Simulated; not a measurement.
**HfH2: varying the input**

Aim: change settings of a sound input for HfH2 at random, sound and unsound, see how each run ends, and step back from each failure until it runs.

Program: an electronic-structure code. Level of theory: DFT PBE, scalar-relativistic, plane waves, PAW for the reference; the trials change it, as their inputs show. These are calculated values, not measurements.

4 further runs of the same task are left out: 2 that didn't finish, 2 set aside as unsound or not needed.

## 1. Starting point

It takes space group I4/mmm (No. 139, tetragonal). Conventional cell: a = 3.478 Å, b = 3.478 Å, c = 4.361 Å, α = 90.00°, β = 90.00°, γ = 90.00°. Hf (site symmetry 4/mmm) is surrounded by 8 H at 2.05 Å. Around H (site symmetry -4m2) lie 4 Hf at 2.05 Å.

As a file:

```
Hf H
1.0
    -1.73900    1.73900    2.18050
     1.73900   -1.73900    2.18050
     1.73900    1.73900   -2.18050
Hf H
1 2
Direct
  0.00000 0.00000 0.00000
  0.75000 0.25000 0.50000
  0.25000 0.75000 0.50000
```

The structure comes from the Crystallography Open Database; it is used as listed.

## 2. The reference input

Contents of input.yaml:

```yaml
crystal:
  lattice:
    - [-1.739, 1.739, 2.1805]
    - [1.739, -1.739, 2.1805]
    - [1.739, 1.739, -2.1805]
  atoms:
    - { symbol: Hf, position: [0.0, 0.0, 0.0] }
    - { symbol: H, position: [0.75, 0.25, 0.5] }
    - { symbol: H, position: [0.25, 0.75, 0.5] }
basis:
  ecutwfc: 420
kpoints:
  mp_grid: { grid: [6, 6, 6] }
hamiltonian:
  xc: pbe
scf:
  occupations: { method: gaussian, width: 0.1 }
output:
  forces: true
  stress: true
  eigenvalues: true
```

Its results, from an earlier run: -5251.5048 eV/atom at zero smearing, pressure -0.43 GPa, largest force 0.000 eV/Å, no gap on the mesh, in 6 SCF cycles and 3.3 s.

These settings were drawn at random to show what each does; none of the numbers is a converged property of the crystal. Energies are extrapolated to zero smearing. Many trials also carry a cap on SCF cycles, which stays when other changes are undone.

## 3. Trial 1

Edit input.yaml of step 2 so:

```diff
@@ -14,5 +14,5 @@
 hamiltonian:
-  xc: pbe
+  xc: rpbe
 scf:
-  occupations: { method: gaussian, width: 0.1 }
+  occupations: { method: gaussian, width: "0.02 Ry" }
 output:
```

The run is started by

```sh
> dft run input.yaml --threads 1 --pin off --max-ram 1331MiB --backend cpu --events-out ev --progress --plain --runs-dir out
```

The log of the run:

```text
[... 32 lines left out ...]
SCF 1 converged in 6 iterations: F = -15766.979980 eV  dr2 = 2.70e-8
SCF converged after 6 iterations
Free energy (F): -15766.979980 eV
Harris-Foulkes:  -15766.979980 eV  (|F-HF|=1.17e-8)
Internal energy: -15766.951405 eV  (E = F + TS)
E sigma→0 (E₀):  -15766.965692 eV
Entropy (-TS):   -0.028575 eV (-9.525 meV/atom)
Fermi energy:    18.452835 eV
--- Per-component energies (eV) ---
  E_band       = -2.660545
  E_kinetic    = 452.641067
  E_local      = -5350.677269  (includes V_loc(G=0)·N_el)
  E_nonlocal   = -1243.435660
  E_hartree    = 2502.024322
  E_xc         = -319.373876
  E_vxc        = -290.787718  (∫ρ·V_xc dr)
  E_paw        = -6939.659988  (= ΣΔE_a)
  E_vpaw       = 1425.554839  (= ΣTr[D̂ρ^β])
  E_aug_tail   = -0.002520  (compensation charges beyond the density's cutoff)
  E_ewald      = -4868.281503
  E_core_change = -0.185977  (= ΣΔE_core)
  E_smearing   = -0.028575  (= −TS)
  E_closure    = -0.000000  (closes the sum)
  Σ components = -15766.979980   (vs F -15766.979980, Δ=0.00e0)
--- Forces (eV/Å), atoms counted from 1 ---
  atom   1  Hf     0.00000000     0.00000000     0.00000000
  atom   2  H      0.00000000    -0.00000000     0.00000000
  atom   3  H     -0.00000000    -0.00000000     0.00000000
  max |Σ_I F_I| component: 4.88e-19 eV/Å
--- Stress (GPa, compression-positive) ---
        2.675419       0.000000       0.000000
        0.000000       2.675419       0.000000
       -0.000000      -0.000000       1.645108
  P = ⅓ Tr σ = 2.3320 GPa (23.320 kbar)
--- Band table (eV; the first three rows and the last of 30) ---
  k-point 0: bands = ["-44.1601", "-12.6314", "-12.6314", "-12.5851", "5.7985", "5.9059", "5.9059", "5.9123", "5.9374", "5.9374", "5.9634", "7.0856", "17.0133", "17.9568", "17.9568", "18.7892", "20.2722", "21.6068"]
  k-point 1: bands = ["-44.1502", "-12.7779", "-12.6566", "-12.6376", "5.8221", "5.9031", "5.9120", "5.9154", "5.9269", "5.9298", "5.9526", "8.0099", "14.3081", "18.7549", "18.9822", "19.2439", "21.5468", "21.6542"]
  k-point 2: bands = ["-44.1304", "-13.0542", "-12.7412", "-12.7070", "5.8764", "5.8995", "5.9111", "5.9142", "5.9187", "5.9279", "5.9356", "10.3625", "12.3552", "16.2322", "20.6665", "21.0191", "22.3447", "26.1789"]
  k-point 29: bands = ["-44.1067", "-13.1153", "-12.8881", "-12.8881", "5.8903", "5.8988", "5.9017", "5.9017", "5.9200", "5.9438", "5.9438", "10.6383", "13.9124", "14.6164", "22.9628", "23.0877", "23.0877", "23.9496"]
```

Wall time 2.9 s (1 thread of an x86-64 CPU, shared host); peak memory 0.3 GiB.

The run converges in 6 SCF iterations on 30 irreducible k-points: pressure 2.33 GPa, no gap on the mesh.

## 4. Trial 2

Edit input.yaml of step 2 so:

```diff
@@ -11,4 +11,5 @@
   ecutwfc: 420
+  xc_grid: 3
 kpoints:
-  mp_grid: { grid: [6, 6, 6] }
+  mp_grid: { grid: [4, 4, 4] }
 hamiltonian:
@@ -17,2 +18,3 @@
   occupations: { method: gaussian, width: 0.1 }
+  convergence: { dr2_threshold: "1e-10 eV" }
 output:
```

The run is started by

```sh
> dft run input.yaml --threads 1 --pin off --max-ram 1331MiB --backend cpu --events-out ev --progress --plain --runs-dir out
```

The log of the run:

```text
[... 32 lines left out ...]
SCF 1 converged in 7 iterations: F = -15754.558728 eV  dr2 = 6.64e-13
SCF converged after 7 iterations
Free energy (F): -15754.558728 eV
Harris-Foulkes:  -15754.558728 eV  (|F-HF|=3.64e-12)
Internal energy: -15754.555633 eV  (E = F + TS)
E sigma→0 (E₀):  -15754.557180 eV
Entropy (-TS):   -0.003095 eV (-1.032 meV/atom)
Fermi energy:    18.595472 eV
--- Per-component energies (eV) ---
  E_band       = -4.805527
  E_kinetic    = 452.362545
  E_local      = -5351.928866  (includes V_loc(G=0)·N_el)
  E_nonlocal   = -1241.790930
  E_hartree    = 2501.590064
  E_xc         = -318.877338
  E_vxc        = -290.864414  (∫ρ·V_xc dr)
  E_paw        = -6927.627108  (= ΣΔE_a)
  E_vpaw       = 1424.238488  (= ΣTr[D̂ρ^β])
  E_aug_tail   = -0.002497  (compensation charges beyond the density's cutoff)
  E_ewald      = -4868.281503
  E_smearing   = -0.003095  (= −TS)
  E_closure    = -0.000000  (closes the sum)
  Σ components = -15754.558728   (vs F -15754.558728, Δ=0.00e0)
--- Forces (eV/Å), atoms counted from 1 ---
  atom   1  Hf    -0.00000000     0.00000000     0.00000000
  atom   2  H      0.00000000     0.00000000     0.00000000
  atom   3  H      0.00000000     0.00000000     0.00000000
  max |Σ_I F_I| component: 2.17e-19 eV/Å
--- Stress (GPa, compression-positive) ---
        0.841360       0.000000       0.000000
        0.000000       0.841360       0.000000
       -0.000000      -0.000000      -3.185808
  P = ⅓ Tr σ = -0.5010 GPa (-5.010 kbar)
--- Band table (eV; the first three rows and the last of 13) ---
  k-point 0: bands = ["-44.2218", "-12.7011", "-12.7011", "-12.6556", "5.7206", "5.8268", "5.8268", "5.8337", "5.8577", "5.8577", "5.8867", "7.0135", "17.0087", "17.8321", "17.8321", "18.6530", "20.1420", "21.4719"]
  k-point 1: bands = ["-44.2019", "-12.9902", "-12.7608", "-12.7520", "5.7698", "5.8230", "5.8375", "5.8392", "5.8394", "5.8441", "5.8662", "9.0012", "13.1176", "17.4846", "19.6002", "19.6990", "21.7942", "23.8777"]
  k-point 2: bands = ["-44.1820", "-13.2579", "-12.8641", "-12.8027", "5.8105", "5.8249", "5.8298", "5.8377", "5.8390", "5.8542", "5.8552", "11.6204", "12.4958", "14.1772", "22.2364", "22.4362", "23.5371", "24.6968"]
  k-point 12: bands = ["-44.1681", "-13.1887", "-12.9596", "-12.9596", "5.8119", "5.8217", "5.8217", "5.8218", "5.8418", "5.8651", "5.8651", "10.5730", "13.8890", "14.5049", "22.8346", "22.9603", "22.9603", "23.8643"]
```

Run time: 1.9 s. Hardware: 1 thread of an x86-64 CPU, shared host; peak memory 0.3 GiB.

The run converges in 7 SCF iterations on 13 irreducible k-points: energy 14.3 meV per atom below the reference, pressure -0.50 GPa, no gap on the mesh.

## 5. Trial 3

Contents of input.yaml:

```yaml
crystal:
  lattice:
    - [-1.6492351883, 1.6492351883, 2.0679455596]
    - [1.6492351883, -1.6492351883, 2.0679455596]
    - [1.6492351883, 1.6492351883, -2.0679455596]
  atoms:
    - { symbol: Hf, position: [0.0, 0.0, 0.0] }
    - { symbol: H, position: [0.75, 0.25, 0.5] }
    - { symbol: H, position: [0.25, 0.75, 0.5] }
basis:
  ecutwfc: -300
kpoints:
  mp_grid: { grid: [6, 6, 6] }
hamiltonian:
  xc: pbe
  pseudopotentials: { kind: nc }
scf:
  occupations: { method: tetrahedron, width: 0.05 }
  lower_state_search: standard
  max_iter: 55
output:
  forces: true
  stress: true
  eigenvalues: true
```

The run is started by

```sh
> dft run input.yaml --threads 1 --pin off --max-ram 1331MiB --backend cpu --events-out ev --progress --plain --runs-dir out
```

The log of the run:

```text
Error: invalid value for `basis.ecutwfc`: must be finite and > 0; got -300 eV
```

Wall time 0.07 s (1 thread, shared host); peak memory 0.05 GiB.

The program refuses the input.

## 6. Trial 3, with the wavefunction cutoff set back

Edit input.yaml of step 5 so:

```diff
@@ -9,4 +9,3 @@
     - { symbol: H, position: [0.25, 0.75, 0.5] }
-basis:
-  ecutwfc: -300
+basis: {}
 kpoints:
```

The run is started by

```sh
> dft run input.yaml --threads 1 --pin off --max-ram 1331MiB --backend cpu --events-out ev --progress --plain --runs-dir out
```

The log of the run:

```text
Warning: output.forces, output.stress, relax.cell or npt_langevin: where a Kohn–Sham band that disperses or a degenerate level is filled in part under the method tetrahedron, the forces or the stress that this run publishes need not agree with its energy (scf.occupations.method in the input reference, under Limitations); prefer a smearing scheme for the forces or the stress
Warning: scf.occupations.width is set but nothing reads it: it is the width of a smearing, and this deck's scf.occupations.method fills the bands without one; leave width out of the next deck (a restart compares it), or set method to a smearing (fermi_dirac, gaussian, methfessel_paxton, cold)
Warning: RAYON_NUM_THREADS=1 ignored (pool sized by the plan → 1); use --threads N
Engine: dft, x86_64-unknown-linux-gnu
Pseudopotentials: kind: nc
Pseudopotential: Hf, nc, valence charge 26, recommended cutoff 1143 eV (normal), Hf.nc.paw
Pseudopotential: H, nc, valence charge 1, recommended cutoff 979.609905 eV (normal), H.nc.paw
Functional definition: PBE
  parameter kappa = 0.804
  parameter beta = 0.06672455060314922
  exchange = pbe_x(kappa = kappa, mu = beta*pi^2/3)
  correlation = pbe_c(beta = beta)
Crystal: 3 atoms, lattice volume = 22.499 Å³
Basis set: ecut = 1143 eV, 2011 PW (Γ), exchange–correlation on 72×72×72 points (8 copies of the dense FFT grid, shifted against one another)
Bands: 18, of which v1, the nominal top of the filled ones, is band 14 counted from 1 (13 counted from 0)
Symmetry: 16 space group operations
Space group: I4/mmm (ITA 139), of the structure as read, at distance tolerance 2.8e-5 Å
k-points: 30 of 216
Non-local potential: Hf, projectors of the file, l = 0: 2, l = 1: 2, l = 2: 2, l = 3: 2
Non-local potential: H, projectors of the file, l = 0: 2, l = 1: 1
Initial density: superposition of atomic densities (chi_scale 0.1, normalization cell, long waves kept (reshape's long-wave potential 0.00 eV rms))
Initial wavefunctions: pseudopotential atomic-orbital guess
Functional: x = pbe(κ = 0.804, μ = 0.2195149727645171), c = pbe(β = 0.06672455060314922)
SCF iter   1: F=—  HF=-7273.393933 eV  |F-HF|=—  |Δ(HF+E_count)|=         —  Δρ=1.01e-1  dr2=1.84e0  ethr=3.10e-3  ⟨swp⟩=5.2  Hψ=2353  notcnv=0
preconditioner: auto → Kerker (q_TF=auto, 2.830 Å⁻¹)  [metal: no gap  n_scr=12 (ndim 8)  ℏωp=39.9 eV  f_vac=0.000]
SCF iter   2: F=—  HF=-7272.902796 eV  |F-HF|=—  |Δ(HF+E_count)|=   4.91e-1  Δρ=5.41e-2  dr2=5.88e-1  ethr=3.10e-3  ⟨swp⟩=3.0  Hψ=980  notcnv=0
SCF iter   3: F=—  HF=-7272.674258 eV  |F-HF|=—  |Δ(HF+E_count)|=   2.29e-1  Δρ=8.03e-3  dr2=5.93e-3  ethr=2.10e-3  ⟨swp⟩=3.6  Hψ=1172  notcnv=0
SCF iter   4: F=—  HF=-7272.675053 eV  |F-HF|=—  |Δ(HF+E_count)|=   7.95e-4  Δρ=1.54e-3  dr2=2.58e-4  ethr=2.12e-5  ⟨swp⟩=2.3  Hψ=1251  notcnv=0
SCF iter   5: F=—  HF=-7272.675109 eV  |F-HF|=—  |Δ(HF+E_count)|=   5.64e-5  Δρ=3.28e-4  dr2=1.70e-5  ethr=9.21e-7  ⟨swp⟩=3.1  Hψ=1171  notcnv=0
SCF iter   6: F=—  HF=-7272.675094 eV  |F-HF|=—  |Δ(HF+E_count)|=   1.45e-5  Δρ=7.85e-5  dr2=1.31e-6  ethr=6.06e-8  ⟨swp⟩=3.0  Hψ=1147  notcnv=0
SCF iter   7: F=-7272.675093 eV  HF=-7272.675093 eV  |F-HF|=3.79e-9  |Δ(HF+E_count)|=   1.86e-6  Δρ=1.09e-5  dr2=1.29e-8  ethr=3.57e-10  ⟨swp⟩=4.0  Hψ=2641  notcnv=0
SCF 1 converged in 7 iterations: F = -7272.675093 eV  dr2 = 1.29e-8
SCF converged after 7 iterations
Stability not checked: this state was not tested for a lower state beside it, because cold or Methfessel-Paxton smearing, or corrected tetrahedra, fill the levels in a way that the test cannot read (fill_not_monotonic; see scf.lower_state_search)
Free energy (F): -7272.675093 eV
Harris-Foulkes:  -7272.675093 eV  (|F-HF|=3.79e-9)
Internal energy: -7272.672049 eV  (E = F + TS)
E sigma→0 (E₀):  -7272.675093 eV
Entropy (-TS):   -0.003044 eV (-1.015 meV/atom)
Fermi energy:    22.656496 eV
--- Per-component energies (eV) ---
  E_band       = 123.172435
  E_kinetic    = 3825.214148
  E_local      = -5601.685088  (includes V_loc(G=0)·N_el)
  E_nonlocal   = -1277.817370
  E_hartree    = 1963.134997
  E_xc         = -1048.265702
  E_vxc        = -748.802923  (∫ρ·V_xc dr)
  E_ewald      = -5133.253034
  E_smearing   = -0.003044  (= −TS)
  E_closure    = 0.000000  (closes the sum)
  Σ components = -7272.675093   (vs F -7272.675093, Δ=0.00e0)
--- Forces (eV/Å), atoms counted from 1 ---
  atom   1  Hf     0.00000000     0.00000000     0.00000000
  atom   2  H      0.00000000     0.00000000     0.00000000
  atom   3  H      0.00000000    -0.00000000     0.00000000
  max |Σ_I F_I| component: 2.17e-19 eV/Å
--- Stress (GPa, compression-positive) ---
       30.762158       0.000000      -0.000000
        0.000000      30.762158       0.000000
       -0.000000       0.000000      31.944338
  P = ⅓ Tr σ = 31.1562 GPa (311.562 kbar)
--- Band table (eV; the first three rows and the last of 30) ---
  k-point 0: bands = ["-39.5383", "-7.9174", "-7.9174", "-7.8320", "10.4338", "10.4373", "10.6142", "10.6142", "10.6499", "10.6823", "10.6823", "10.7196", "21.3931", "22.0253", "22.0253", "22.9488", "24.7870", "26.3935"]
  k-point 1: bands = ["-39.5169", "-8.1850", "-7.9627", "-7.9226", "10.4756", "10.5933", "10.6258", "10.6552", "10.6676", "10.6680", "10.7013", "11.5875", "18.1169", "23.0159", "23.1912", "23.5116", "26.3172", "26.4567"]
  k-point 2: bands = ["-39.4740", "-8.6736", "-8.0995", "-8.0528", "10.5723", "10.5930", "10.6385", "10.6497", "10.6512", "10.6571", "10.6781", "14.3636", "15.8670", "20.0872", "25.2493", "25.7900", "27.3342", "31.7867"]
  k-point 29: bands = ["-39.4246", "-8.7571", "-8.3560", "-8.3560", "10.6119", "10.6147", "10.6158", "10.6158", "10.6548", "10.6858", "10.6858", "13.8892", "18.0871", "18.5068", "28.1108", "28.2828", "28.2828", "29.2795"]
```

Wall time 5.2 s (1 thread of an x86-64 CPU, shared host); peak memory 0.31 GiB.

The run converges in 7 SCF iterations on 30 irreducible k-points: pressure 31.16 GPa, no gap on the mesh. It warns that forces and stress under tetrahedra may miss the energy's slope.

(Part 1 of 2 ends here.)
